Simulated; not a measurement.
**CaMg: a line through a two-coordinate scan**

One line of a two-coordinate grid on CaMg (P-6m2, No. 187; 2 atoms in the cell): lattice constant a (and b) is varied, at lattice constant c = 5.620 Å.

Method: DFT PBEsol, scalar-relativistic, plane waves, PAW.

### 1 Starting point

The structure is hexagonal, space group P-6m2 (No. 187). The conventional cell has a = 3.644 Å, b = 3.644 Å, c = 5.528 Å, α = 90.00°, β = 90.00°, γ = 120.00°. Around Ca (site symmetry -6m2) lie 6 Mg at 3.47 Å and 6 Ca at 3.64 Å. Mg (site symmetry -6m2) has 6 Ca at 3.47 Å and 6 Mg at 3.64 Å as nearest neighbours.

Structure file:

```
Ca Mg
1.0
     3.64440    0.00000    0.00000
    -1.82220    3.15614    0.00000
     0.00000    0.00000    5.52805
Ca Mg
1 1
Direct
  0.00000 0.00000 0.50000
  0.66667 0.33333 0.00000
```

It goes back to a database entry, which need not be the stable form.

It is the result of an earlier relaxation at this level (volume 31.79 Å³/atom; gap on the mesh: none (metal)).

### 2 The scan

The energy is mapped over the lattice constants a and c of the conventional cell.

- lattice constant a (and b): 7 values from 3.535 to 3.754 Å
- lattice constant c: 7 values from 5.252 to 5.804 Å

Nothing else is relaxed (symmetry fixes all fractional coordinates). Energies count from the relaxed crystal. Points are written as (first, second).

### 3 Grid point (3.571 Å, 5.620 Å)

input.yaml

```yaml
crystal:
  lattice:
    - [3.5715, 0.0, 0.0]
    - [-1.78575, 3.0930097296, 0.0]
    - [0.0, 0.0, 5.6202]
  atoms:
    - { symbol: Ca, position: [0.0, 0.0, 0.5] }
    - { symbol: Mg, position: [0.6666666667, 0.3333333333, 0.0] }
basis:
  ecutwfc: 520.0
kpoints:
  mp_grid: { grid: [15, 15, 8] }
hamiltonian:
  xc: pbesol
scf:
  occupations: { method: gaussian, width: 0.15 }
output:
  forces: true
  stress: true
  eigenvalues: true
```

Started as:

```bash
dft run input.yaml --threads 1 --pin off --max-ram 2048MiB --backend cpu --events-out ev --progress --plain --runs-dir out
```

The program printed (excerpt; [...] marks lines left out):

```text
Warning: RAYON_NUM_THREADS=1 ignored (pool sized by the plan → 1); use --threads N
[...]
Pseudopotentials: kind: paw
Pseudopotential: Ca, paw, valence charge 10, recommended cutoff 420 eV (normal), Ca.paw
Pseudopotential: Mg, paw, valence charge 10, recommended cutoff 420 eV (normal), Mg.paw
Functional definition: PBEsol
[...]
Crystal: 2 atoms, lattice volume = 62.085 Å³
Basis set: ecut = 520 eV, 1701 PW (Γ), exchange–correlation on 54×54×90 points (8 copies of the dense FFT grid, shifted against one another)
Bands: 14, of which v1, the nominal top of the filled ones, is band 10 counted from 1 (9 counted from 0)
Symmetry: 12 space group operations
Space group: P-6m2 (ITA 187), of the structure as read, at distance tolerance 4.0e-5 Å
k-points: 135 of 1800 (time reversal used)
[...]
SCF iter   1: F=—  HF=-3705.680724 eV  |F-HF|=—  |Δ(HF+E_count)|=         —  Δρ=2.30e-3  dr2=4.65e-3  ethr=1.77e-3  ⟨swp⟩=7.0  Hψ=12772  notcnv=0
[...]
SCF iter   7: F=-3705.679983 eV  HF=-3705.679983 eV  |F-HF|=5.84e-9  |Δ(HF+E_count)|=   2.56e-8  Δρ=2.00e-6  dr2=7.97e-9  ethr=5.00e-10  ⟨swp⟩=4.3  Hψ=6362  notcnv=0
[...]
SCF converged after 7 iterations
Free energy (F): -3705.679983 eV
[...]
E sigma→0 (E₀):  -3705.672497 eV
Entropy (-TS):   -0.014971 eV (-7.486 meV/atom)
Fermi energy:    5.413793 eV
[...]
--- Forces (eV/Å), atoms counted from 1 ---
  atom   1  Ca     0.00000000    -0.00000000     0.00000000
  atom   2  Mg     0.00000000    -0.00000000     0.00000000
[...]
--- Stress (GPa, compression-positive) ---
        0.862969       0.000000       0.000000
        0.000000       0.862969       0.000000
        0.000000       0.000000      -0.420124
  P = ⅓ Tr σ = 0.4353 GPa (4.353 kbar)
--- Band table (eV; the first three rows and the last of 135) ---
  k-point 0: bands = ["-70.3334", "-37.2774", "-37.2774", "-37.2667", "-35.9890", "-17.0779", "-16.9598", "-16.9598", "0.1067", "4.4830", "4.9452", "8.1254", "8.1254", "9.5104"]
[...]
```

It took 11 s on 1 thread of Arm Neoverse V2, shared host; peak memory 0.44 GiB.

On the map this point reads 3.9 meV/atom.

### 4 Grid point (3.644 Å, 5.620 Å)

input.yaml: that of step 3 with these lines changed.

```diff
@@ -2,4 +2,4 @@
   lattice:
-    - [3.5715, 0.0, 0.0]
-    - [-1.78575, 3.0930097296, 0.0]
+    - [3.6444022102, 0.0, 0.0]
+    - [-1.8222011051, 3.1561448956, 0.0]
     - [0.0, 0.0, 5.6202]
```

Started as:

```bash
dft run input.yaml --threads 1 --pin off --max-ram 2048MiB --backend cpu --events-out ev --progress --plain --runs-dir out
```

The program printed (excerpt; [...] marks lines left out):

```text
Warning: RAYON_NUM_THREADS=1 ignored (pool sized by the plan → 1); use --threads N
[...]
Pseudopotentials: kind: paw
Pseudopotential: Ca, paw, valence charge 10, recommended cutoff 420 eV (normal), Ca.paw
Pseudopotential: Mg, paw, valence charge 10, recommended cutoff 420 eV (normal), Mg.paw
Functional definition: PBEsol
[...]
Crystal: 2 atoms, lattice volume = 64.645 Å³
Basis set: ecut = 520 eV, 1725 PW (Γ), exchange–correlation on 60×60×90 points (8 copies of the dense FFT grid, shifted against one another)
Bands: 14, of which v1, the nominal top of the filled ones, is band 10 counted from 1 (9 counted from 0)
Symmetry: 12 space group operations
Space group: P-6m2 (ITA 187), of the structure as read, at distance tolerance 4.0e-5 Å
k-points: 135 of 1800 (time reversal used)
[...]
SCF iter   1: F=—  HF=-3705.685795 eV  |F-HF|=—  |Δ(HF+E_count)|=         —  Δρ=2.22e-3  dr2=4.57e-3  ethr=1.77e-3  ⟨swp⟩=6.9  Hψ=12767  notcnv=0
[...]
SCF iter   6: F=-3705.685040 eV  HF=-3705.685040 eV  |F-HF|=4.99e-8  |Δ(HF+E_count)|=   1.29e-7  Δρ=8.25e-6  dr2=7.70e-8  ethr=5.00e-10  ⟨swp⟩=4.2  Hψ=8147  notcnv=0
[...]
SCF converged after 6 iterations
Free energy (F): -3705.685040 eV
[...]
E sigma→0 (E₀):  -3705.677140 eV
Entropy (-TS):   -0.015800 eV (-7.900 meV/atom)
Fermi energy:    5.107858 eV
[...]
--- Forces (eV/Å), atoms counted from 1 ---
  atom   1  Ca     0.00000000    -0.00000000     0.00000000
  atom   2  Mg     0.00000000    -0.00000000     0.00000000
[...]
--- Stress (GPa, compression-positive) ---
       -0.195489      -0.000000       0.000000
        0.000000      -0.195489       0.000000
        0.000000       0.000000      -0.869887
  P = ⅓ Tr σ = -0.4203 GPa (-4.203 kbar)
--- Band table (eV; the first three rows and the last of 135) ---
  k-point 0: bands = ["-70.6900", "-37.6346", "-37.6346", "-37.6230", "-36.3840", "-17.4701", "-17.3687", "-17.3687", "-0.0825", "4.2844", "4.7336", "7.7546", "7.7546", "9.0475"]
[...]
```

Wall time 11 s (1 thread of Arm Neoverse V2, shared host); peak memory 0.45 GiB.

That is 1.4 meV/atom from the zero.

### 5 Point (3.681 Å, 5.620 Å)

input.yaml: that of step 4 with these lines changed.

```diff
@@ -2,4 +2,4 @@
   lattice:
-    - [3.6444022102, 0.0, 0.0]
-    - [-1.8222011051, 3.1561448956, 0.0]
+    - [3.6808, 0.0, 0.0]
+    - [-1.8404, 3.1876663062, 0.0]
     - [0.0, 0.0, 5.6202]
```

Started as:

```bash
dft run input.yaml --threads 1 --pin off --max-ram 2048MiB --backend cpu --events-out ev --progress --plain --runs-dir out
```

The program printed (excerpt; [...] marks lines left out):

```text
Warning: RAYON_NUM_THREADS=1 ignored (pool sized by the plan → 1); use --threads N
[...]
Pseudopotentials: kind: paw
Pseudopotential: Ca, paw, valence charge 10, recommended cutoff 420 eV (normal), Ca.paw
Pseudopotential: Mg, paw, valence charge 10, recommended cutoff 420 eV (normal), Mg.paw
Functional definition: PBEsol
[...]
Crystal: 2 atoms, lattice volume = 65.943 Å³
Basis set: ecut = 520 eV, 1773 PW (Γ), exchange–correlation on 60×60×90 points (8 copies of the dense FFT grid, shifted against one another)
Bands: 14, of which v1, the nominal top of the filled ones, is band 10 counted from 1 (9 counted from 0)
Symmetry: 12 space group operations
Space group: P-6m2 (ITA 187), of the structure as read, at distance tolerance 4.0e-5 Å
k-points: 135 of 1800 (time reversal used)
[...]
SCF iter   1: F=—  HF=-3705.682269 eV  |F-HF|=—  |Δ(HF+E_count)|=         —  Δρ=2.19e-3  dr2=4.65e-3  ethr=1.77e-3  ⟨swp⟩=6.9  Hψ=12758  notcnv=0
[...]
SCF iter   6: F=-3705.681561 eV  HF=-3705.681561 eV  |F-HF|=3.42e-8  |Δ(HF+E_count)|=   1.15e-7  Δρ=7.80e-6  dr2=5.91e-8  ethr=5.00e-10  ⟨swp⟩=6.2  Hψ=9682  notcnv=0
[...]
SCF converged after 6 iterations
Free energy (F): -3705.681561 eV
[...]
E sigma→0 (E₀):  -3705.673404 eV
Entropy (-TS):   -0.016316 eV (-8.158 meV/atom)
Fermi energy:    4.961307 eV
[...]
--- Forces (eV/Å), atoms counted from 1 ---
  atom   1  Ca     0.00000000    -0.00000000     0.00000000
  atom   2  Mg     0.00000000    -0.00000000     0.00000000
[...]
--- Stress (GPa, compression-positive) ---
       -0.655867       0.000000       0.000000
       -0.000000      -0.655867       0.000000
        0.000000       0.000000      -1.086567
  P = ⅓ Tr σ = -0.7994 GPa (-7.994 kbar)
--- Band table (eV; the first three rows and the last of 135) ---
  k-point 0: bands = ["-70.8616", "-37.8066", "-37.8066", "-37.7945", "-36.5754", "-17.6600", "-17.5657", "-17.5657", "-0.1723", "4.1910", "4.6335", "7.5755", "7.5755", "8.8258"]
[...]
```

Run time: 12 s. Hardware: 1 thread of Arm Neoverse V2, shared host; peak memory 0.46 GiB.

That is 3.2 meV/atom from the zero.

### 6 The run at (3.717 Å, 5.620 Å)

input.yaml: that of step 5 with these lines changed.

```diff
@@ -2,4 +2,4 @@
   lattice:
-    - [3.6808, 0.0, 0.0]
-    - [-1.8404, 3.1876663062, 0.0]
+    - [3.7173, 0.0, 0.0]
+    - [-1.85865, 3.2192762335, 0.0]
     - [0.0, 0.0, 5.6202]
```

Started as:

```bash
dft run input.yaml --threads 1 --pin off --max-ram 2048MiB --backend cpu --events-out ev --progress --plain --runs-dir out
```

The program printed (excerpt; [...] marks lines left out):

```text
Warning: RAYON_NUM_THREADS=1 ignored (pool sized by the plan → 1); use --threads N
[...]
Pseudopotentials: kind: paw
Pseudopotential: Ca, paw, valence charge 10, recommended cutoff 420 eV (normal), Ca.paw
Pseudopotential: Mg, paw, valence charge 10, recommended cutoff 420 eV (normal), Mg.paw
Functional definition: PBEsol
[...]
Crystal: 2 atoms, lattice volume = 67.257 Å³
Basis set: ecut = 520 eV, 1785 PW (Γ), exchange–correlation on 60×60×90 points (8 copies of the dense FFT grid, shifted against one another)
Bands: 14, of which v1, the nominal top of the filled ones, is band 10 counted from 1 (9 counted from 0)
Symmetry: 12 space group operations
Space group: P-6m2 (ITA 187), of the structure as read, at distance tolerance 4.1e-5 Å
k-points: 135 of 1800 (time reversal used)
[...]
SCF iter   1: F=—  HF=-3705.675063 eV  |F-HF|=—  |Δ(HF+E_count)|=         —  Δρ=2.16e-3  dr2=4.74e-3  ethr=1.77e-3  ⟨swp⟩=6.9  Hψ=12737  notcnv=0
[...]
SCF iter   8: F=-3705.674432 eV  HF=-3705.674432 eV  |F-HF|=3.48e-9  |Δ(HF+E_count)|=   4.82e-8  Δρ=1.30e-6  dr2=4.59e-9  ethr=5.00e-10  ⟨swp⟩=4.1  Hψ=5996  notcnv=0
[...]
SCF converged after 8 iterations
Free energy (F): -3705.674432 eV
[...]
E sigma→0 (E₀):  -3705.665990 eV
Entropy (-TS):   -0.016883 eV (-8.441 meV/atom)
Fermi energy:    4.818603 eV
[...]
--- Forces (eV/Å), atoms counted from 1 ---
  atom   1  Ca     0.00000000     0.00000000     0.00000000
  atom   2  Mg     0.00000000     0.00000000     0.00000000
[...]
--- Stress (GPa, compression-positive) ---
       -1.075071       0.000000       0.000000
        0.000000      -1.075071       0.000000
        0.000000       0.000000      -1.300584
  P = ⅓ Tr σ = -1.1502 GPa (-11.502 kbar)
--- Band table (eV; the first three rows and the last of 135) ---
  k-point 0: bands = ["-71.0299", "-37.9751", "-37.9751", "-37.9626", "-36.7636", "-17.8465", "-17.7586", "-17.7586", "-0.2594", "4.1007", "4.5366", "7.3999", "7.3999", "8.6096"]
[...]
```

Wall time 12 s (1 thread of Arm Neoverse V2, shared host); peak memory 0.46 GiB.

That is 6.7 meV/atom from the zero.

### 7 Point (3.754 Å, 5.620 Å)

input.yaml: that of step 6 with these lines changed.

```diff
@@ -2,4 +2,4 @@
   lattice:
-    - [3.7173, 0.0, 0.0]
-    - [-1.85865, 3.2192762335, 0.0]
+    - [3.7537, 0.0, 0.0]
+    - [-1.87685, 3.2507995582, 0.0]
     - [0.0, 0.0, 5.6202]
```

Started as:

```bash
dft run input.yaml --threads 1 --pin off --max-ram 2048MiB --backend cpu --events-out ev --progress --plain --runs-dir out
```

The program printed (excerpt; [...] marks lines left out):

```text
Warning: RAYON_NUM_THREADS=1 ignored (pool sized by the plan → 1); use --threads N
[...]
Pseudopotentials: kind: paw
Pseudopotential: Ca, paw, valence charge 10, recommended cutoff 420 eV (normal), Ca.paw
Pseudopotential: Mg, paw, valence charge 10, recommended cutoff 420 eV (normal), Mg.paw
Functional definition: PBEsol
[...]
Crystal: 2 atoms, lattice volume = 68.581 Å³
Basis set: ecut = 520 eV, 1851 PW (Γ), exchange–correlation on 60×60×90 points (8 copies of the dense FFT grid, shifted against one another)
Bands: 14, of which v1, the nominal top of the filled ones, is band 10 counted from 1 (9 counted from 0)
Symmetry: 12 space group operations
Space group: P-6m2 (ITA 187), of the structure as read, at distance tolerance 4.1e-5 Å
k-points: 135 of 1800 (time reversal used)
[...]
SCF iter   1: F=—  HF=-3705.664605 eV  |F-HF|=—  |Δ(HF+E_count)|=         —  Δρ=2.13e-3  dr2=4.70e-3  ethr=1.77e-3  ⟨swp⟩=6.9  Hψ=12652  notcnv=0
[...]
SCF iter   8: F=-3705.663959 eV  HF=-3705.663959 eV  |F-HF|=3.02e-9  |Δ(HF+E_count)|=   3.83e-8  Δρ=1.21e-6  dr2=4.03e-9  ethr=5.00e-10  ⟨swp⟩=4.1  Hψ=6003  notcnv=0
[...]
SCF converged after 8 iterations
Free energy (F): -3705.663959 eV
[...]
E sigma→0 (E₀):  -3705.655217 eV
Entropy (-TS):   -0.017484 eV (-8.742 meV/atom)
Fermi energy:    4.680471 eV
[...]
--- Forces (eV/Å), atoms counted from 1 ---
  atom   1  Ca    -0.00000000     0.00000000     0.00000000
  atom   2  Mg     0.00000000     0.00000000     0.00000000
[...]
--- Stress (GPa, compression-positive) ---
       -1.453335      -0.000000       0.000000
        0.000000      -1.453335       0.000000
        0.000000       0.000000      -1.511573
  P = ⅓ Tr σ = -1.4727 GPa (-14.727 kbar)
--- Band table (eV; the first three rows and the last of 135) ---
  k-point 0: bands = ["-71.1929", "-38.1385", "-38.1385", "-38.1255", "-36.9477", "-18.0289", "-17.9468", "-17.9468", "-0.3435", "4.0139", "4.4433", "7.2284", "7.2284", "8.3995"]
[...]
```

Run time: 13 s. Hardware: 1 thread of Arm Neoverse V2, shared host; peak memory 0.47 GiB.

On the map this point reads 12.0 meV/atom.

### 8 Results

| lattice constant a (and b) (Å) | step | energy (meV/atom) | slope (meV/atom per Å) | pressure (GPa) |
| --- | --- | --- | --- | --- |
| 3.535 | – | 8.5 | −157 | 0.92 |
| 3.571 | 3 | 3.9 | −94 | 0.43 |
| 3.608 | – | 1.6 | −34 | −0.01 |
| 3.644 | 4 | 1.4 | 22 | −0.42 |
| 3.681 | 5 | 3.2 | 73 | −0.80 |
| 3.717 | 6 | 6.7 | 121 | −1.15 |
| 3.754 | 7 | 12.0 | 166 | −1.47 |

Energies count from the relaxed crystal. Rows without a step come from runs not printed here or follow by symmetry. Slopes come from the forces and the stress, not from differences of energies.

In words: The lowest point of the line is at 3.644 Å, 1.4 meV/atom from the zero. A fit to energies and slopes at the lowest point and its two neighbours puts the minimum at 3.6298 Å, with a curvature of about 1500 meV/atom per Å². The highest point, at 3.754 Å, lies 10.5 meV/atom above the lowest. This is one cut through a surface in two coordinates; the map's lowest point lies off it.
